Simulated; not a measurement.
# KCl: stress in a strained cell

KCl is deformed so: equal xx and yy strain of -2 %. What stress and forces result, by LAPW, PAW and all-electron datasets made for the crystal?

Method: DFT PBEsol, scalar-relativistic.

**1. Starting point**

The structure is cubic, space group Pm-3m (No. 221). Conventional cell: a = 3.634 Å, b = 3.634 Å, c = 3.634 Å, α = 90.00°, β = 90.00°, γ = 90.00°. Around K (site symmetry m-3m) lie 8 Cl at 3.15 Å. Around Cl (site symmetry m-3m) lie 8 K at 3.15 Å.

Structure file:

```
CELL_PARAMETERS angstrom
3.63400 0.00000 0.00000
0.00000 3.63400 0.00000
0.00000 0.00000 3.63400
ATOMIC_POSITIONS crystal
K 0.00000 0.00000 0.00000
Cl 0.50000 0.50000 0.50000
```

Atoms are numbered in the order of the input: K1, Cl2.

**2. After the deformation**

Space group Pm-3m before, P4/mmm after.

**3. LAPW, all electrons**

input.yaml

```yaml
crystal:
  lattice:
    - [3.56132, 0.0, 0.0]
    - [0.0, 3.56132, 0.0]
    - [0.0, 0.0, 3.634]
  atoms:
    - { symbol: K, position: [0.0, 0.0, 0.0] }
    - { symbol: Cl, position: [0.5, 0.5, 0.5] }
kpoints:
  mp_grid: { grid: [7, 7, 7] }
  band_path:
    path:
      - [0.0, 0.0, 0.0]
      - [0.0, 0.5, 0.0]
      - [0.5, 0.5, 0.0]
      - [0.0, 0.0, 0.0]
      - [0.0, 0.0, 0.5]
      - [0.0, 0.5, 0.5]
      - [0.5, 0.5, 0.5]
      - [0.0, 0.0, 0.5]
      - [0.0, 0.5, 0.0]
    npoints: 5
scf:
  occupations: { method: fermi_dirac, width: 0.02 }
hamiltonian:
  xc: pbesol
  pseudopotentials: { kind: all_electron, lapw: { basis_error: 0.0005 } }
output:
  forces: true
  stress: true
  eigenvalues: true
```

Run with:

```sh
> dft run input.yaml --threads 1 --pin off --max-ram 3072MiB --backend cpu --events-out ev --progress --plain --runs-dir out
```

The log of the run, shortened:

```text
LAPW: plane waves up to 6.383 Å⁻¹, error target 5.0e-4 eV per atom; small_component_spin mean_spin; Cl in spheres of 1.526 Å, 15 of its electrons in bands, Dirac shells []; K in spheres of 1.579 Å, 9 of its electrons in bands, Dirac shells []
[...]
Pseudopotentials: kind: all_electron
Pseudopotential: K, LAPW, valence charge 9, Koelling and Harmon's equation, gaussian nucleus
Pseudopotential: Cl, LAPW, valence charge 15, Koelling and Harmon's equation, gaussian nucleus
Functional definition: PBEsol
[...]
Crystal: 2 atoms, lattice volume = 46.090 Å³
Basis set: ecut = 155.23799613630322 eV, 203 PW (Γ), exchange–correlation at level 2
Bands: 16, of which v1, the nominal top of the filled ones, is band 12 counted from 1 (11 counted from 0)
Symmetry: 16 space group operations
Space group: P4/mmm (ITA 123), of the structure as read, at distance tolerance 3.6e-5 Å
k-points: 40 of 343
[...]
SCF iter   1: F=—  HF=-28906.198080 eV  |F-HF|=—  |Δ(HF+E_count)|=         —  Δρ=1.80e-2  dr2=3.32e-1  ethr=1.39e-3  ⟨swp⟩=2.3  Hψ=4347  notcnv=0
[...]
the basis was enlarged: its passes take 109.3 KiB over the memory plan, 1 of 1 planned eigensolver slots
[...]
SCF iter   6: F=-28905.959777 eV  HF=-28905.959777 eV  |F-HF|=1.09e-8  |Δ(HF+E_count)|=   1.27e-6  Δρ=4.46e-6  dr2=9.09e-9  ethr=2.18e-9  ⟨swp⟩=3.0  Hψ=2091  notcnv=0
[...]
NSCF: frozen V_eff on 41 k-points
SCF converged after 6 iterations
Free energy (F): -28905.959777 eV
[...]
E sigma→0 (E₀):  -28905.959777 eV
Fermi energy:    7.291670 eV
[...]
--- Forces (eV/Å), atoms counted from 1 ---
  atom   1  K     -0.00000000     0.00000000     0.00000000
  atom   2  Cl     0.00000000     0.00000000     0.00000000
[...]
--- Stress (GPa, compression-positive) ---
        4.088401       0.000000       0.000000
        0.000000       4.088401       0.000000
        0.000000       0.000000       3.017467
  P = ⅓ Tr σ = 3.7314 GPa (37.314 kbar)
--- Band table (eV; the first three rows and the last of 40) ---
  k-point 0: bands = ["-238.7083", "-177.9157", "-177.9117", "-177.9117", "-23.1302", "-8.5206", "-6.5451", "-6.5190", "-6.5190", "4.1525", "4.2859", "4.2859", "10.0546", "10.5717", "10.6592", "15.4436"]
[...]
```

Run time: 5.1 s. Hardware: 1 thread of Arm Neoverse V2, shared host; peak memory 0.26 GiB.

In short: pressure 3.73 GPa; gap 5.53 eV, indirect from R to Γ.

**4. PAW with frozen cores**

input.yaml

```yaml
crystal:
  lattice:
    - [3.56132, 0.0, 0.0]
    - [0.0, 3.56132, 0.0]
    - [0.0, 0.0, 3.634]
  atoms:
    - { symbol: K, position: [0.0, 0.0, 0.0] }
    - { symbol: Cl, position: [0.5, 0.5, 0.5] }
kpoints:
  mp_grid: { grid: [7, 7, 7] }
scf:
  occupations: { method: fermi_dirac, width: 0.02 }
hamiltonian:
  xc: pbesol
  pseudopotentials: { kind: paw }
output:
  forces: true
  stress: true
  eigenvalues: true
  efg: { contact_densities: true }
```

Run with:

```sh
> dft run input.yaml --threads 1 --pin off --max-ram 3072MiB --backend cpu --events-out ev --progress --plain --runs-dir out
```

The log of the run, shortened:

```text
[...]
Pseudopotentials: kind: paw
Pseudopotential: K, paw, valence charge 9, recommended cutoff 420 eV (normal)
Pseudopotential: Cl, paw, valence charge 7, recommended cutoff 420 eV (normal)
[... 1 set-up line as earlier in the session ...]
[...]
Crystal: 2 atoms, lattice volume = 46.090 Å³
Basis set: ecut = 420 eV, 913 PW (Γ), exchange–correlation on 48×48×50 points (8 copies of the dense FFT grid, shifted against one another)
Bands: 12, of which v1, the nominal top of the filled ones, is band 8 counted from 1 (7 counted from 0)
[... 2 set-up lines as earlier in the session ...]
k-points: 40 of 343
[...]
SCF iter   1: F=—  HF=-2580.572438 eV  |F-HF|=—  |Δ(HF+E_count)|=         —  Δρ=4.33e-3  dr2=1.17e-2  ethr=1.77e-3  ⟨swp⟩=6.0  Hψ=3128  notcnv=0
[...]
Fermi energy:    6.696911 eV
[...]
--- Forces (eV/Å), atoms counted from 1 ---
  atom   1  K     -0.00000000    -0.00000000     0.00000000
  atom   2  Cl     0.00000000     0.00000000     0.00000000
[...]
--- Stress (GPa, compression-positive) ---
        4.090362       0.000000       0.000000
        0.000000       4.090362       0.000000
        0.000000       0.000000       3.018751
  P = ⅓ Tr σ = 3.7332 GPa (37.332 kbar)
--- PAW observables at the nuclei: V_zz in 10²¹ V/m², potentials from the cell's mean, atoms counted from 1 ---
  atom   1  K  V_zz =    -0.280080   η = 0.0000   by run symmetry: allowed
            electrostatic potential = -2065.164224 V   contact ρ = 34665.942178 e/Å³
  atom   2  Cl V_zz =    +0.545366   η = 0.0000   by run symmetry: allowed
            electrostatic potential = -1775.470532 V   contact ρ = 24015.918901 e/Å³
--- Band table (eV; the first three rows and the last of 40) ---
  k-point 0: bands = ["-23.7255", "-9.1165", "-7.1417", "-7.1157", "-7.1157", "3.5576", "3.6910", "3.6910", "9.4599", "9.9773", "10.0648", "14.8480"]
[...]
```

Wall time 1.9 s (1 thread of Arm Neoverse V2, shared host); peak memory 0.31 GiB.

Read from it: pressure 3.73 GPa; gap on the k mesh 5.57 eV (an odd mesh misses the zone boundary); Vzz K1 -0.28 (η = 0.00), Cl2 0.55 (η = 0.00) (10²¹ V/m²).

**5. All-electron PAW on datasets made for the crystal**

input.yaml: that of step 4 with these lines changed.

```diff
@@ -14,3 +14,3 @@
   xc: pbesol
-  pseudopotentials: { kind: paw }
+  pseudopotentials: { kind: all_electron, datasets: crystal }
 output:
```

Run with:

```sh
> dft run input.yaml --threads 1 --pin off --max-ram 3072MiB --backend cpu --events-out ev --progress --plain --runs-dir out
```

The log of the run, shortened:

```text
[...]
[... 1 set-up line as earlier in the session ...]
Pseudopotential: K, paw, valence charge 9, recommended cutoff 260 eV (normal), Koelling and Harmon's equation, gaussian nucleus
Pseudopotential: Cl, paw, valence charge 7, recommended cutoff 260 eV (normal), Koelling and Harmon's equation, gaussian nucleus
[... 1 set-up line as earlier in the session ...]
[...]
Crystal: 2 atoms, lattice volume = 46.090 Å³
Basis set: ecut = 260 eV, 461 PW (Γ), exchange–correlation on 40×40×40 points (8 copies of the dense FFT grid, shifted against one another)
Bands: 12, of which v1, the nominal top of the filled ones, is band 8 counted from 1 (7 counted from 0)
[... 2 set-up lines as earlier in the session ...]
k-points: 40 of 343
[...]
--- Forces (eV/Å), atoms counted from 1 ---
  atom   1  K     -0.00000000     0.00000000     0.00000000
  atom   2  Cl     0.00000000    -0.00000000     0.00000000
[...]
--- Stress (GPa, compression-positive) ---
        4.088490       0.000000       0.000000
        0.000000       4.088490       0.000000
        0.000000       0.000000       3.017215
  P = ⅓ Tr σ = 3.7314 GPa (37.314 kbar)
--- PAW observables at the nuclei: V_zz in 10²¹ V/m², potentials from the cell's mean, atoms counted from 1 ---
  atom   1  K  V_zz =    -0.279228   η = 0.0000   by run symmetry: allowed
            electrostatic potential = -2063.735396 V   contact ρ = 34706.039279 e/Å³
  atom   2  Cl V_zz =    +0.541400   η = 0.0000   by run symmetry: allowed
            electrostatic potential = -1774.002362 V   contact ρ = 24040.579829 e/Å³
--- Band table (eV; the first three rows and the last of 40) ---
  k-point 0: bands = ["-23.1306", "-8.5206", "-6.5455", "-6.5193", "-6.5193", "4.1526", "4.2859", "4.2859", "10.0548", "10.5719"]
[...]
```

It took 3.4 s on 1 thread of Arm Neoverse V2, shared host; peak memory 0.36 GiB.

Read from it: pressure 3.73 GPa; gap on the k mesh 5.57 eV (an odd mesh misses the zone boundary); Vzz K1 -0.28 (η = 0.00), Cl2 0.54 (η = 0.00) (10²¹ V/m²).

**6. Stress and forces compared**

Stress (GPa, compression positive):

```csv
method,xx,yy,zz,yz,xz,xy
LAPW,4.09,4.09,3.02,0.00,0.00,0.00
PAW,4.09,4.09,3.02,0.00,0.00,0.00
crystal datasets,4.09,4.09,3.02,0.00,0.00,0.00
```

| method | pressure (GPa) | gap on the k mesh (eV) | Vzz K1 (10²¹ V/m²) | Vzz Cl2 (10²¹ V/m²) | SCF cycles, all passes |
| --- | --- | --- | --- | --- | --- |
| LAPW | 3.73 | 5.57 | – | – | 6 |
| PAW | 3.73 | 5.57 | -0.28 | 0.55 | 6 |
| crystal datasets | 3.73 | 5.57 | -0.28 | 0.54 | 7 |

**7. Results**

```
                                 quantity                                           value
                                 pressure  LAPW 3.73, PAW 3.73, crystal datasets 3.73 GPa
largest shear or deviatoric stress (LAPW)                                        0.71 GPa
```

In words: The largest part of the stress beyond the pressure is 0.71 GPa in size, in the zz component; the atoms are carried along and not relaxed. No run of the undeformed cell stands beside it, so the pressure holds what the given cell had before the change. PAW: stress within 0.01 GPa of LAPW. Crystal datasets: stress within 0.01 GPa of LAPW.
